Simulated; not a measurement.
**InPt: equation of state with r2SCAN**

InPt:

```
Pt In
1.0
     1.58244    0.91362    4.32863
    -1.58244    0.91362    4.32863
     0.00000   -1.82725    4.32863
Pt In
1 1
Direct
  0.00000 0.00000 0.00000
  0.50000 0.50000 0.50000
```

The cell comes from a database or a generator and needn't be the stable form of this composition.

```
Program             : unnamed code
Task                : equation of state
Functional          : r2SCAN
Potentials or basis : all-electron LAPW, scalar-relativistic
Basis error allowed : 0.001 eV/atom
k mesh              : 10 × 10 × 10
Occupations         : fermi-dirac, width 0.05 eV
Spin                : no spin polarisation
```

- Equilibrium volume: 18.18 Å³/atom
- Bulk modulus at fixed shape and positions: 149 GPa
- Pressure derivative of the bulk modulus: 5.4

Energy against volume, from the lowest point:
```csv
volume (Å³/atom),energy (meV/atom)
17.648,7.18
18.023,0.00
18.399,0.47
18.774,7.64
19.150,20.66
19.525,38.81
19.901,61.43
```


Caveat: the cell was scaled at fixed shape and fractional positions, which overstates the stiffness of a crystal with free parameters, most of all of layers and chains. The run has no spin-orbit coupling, so splittings on Pt are missing.

A run of the r2SCAN equation of state behind this (2 atoms in its input) took 9.2 min of wall time on one thread of Intel Xeon Platinum 8259CL (Skylake/Cascade Lake). The host was shared, and the program was a development build.
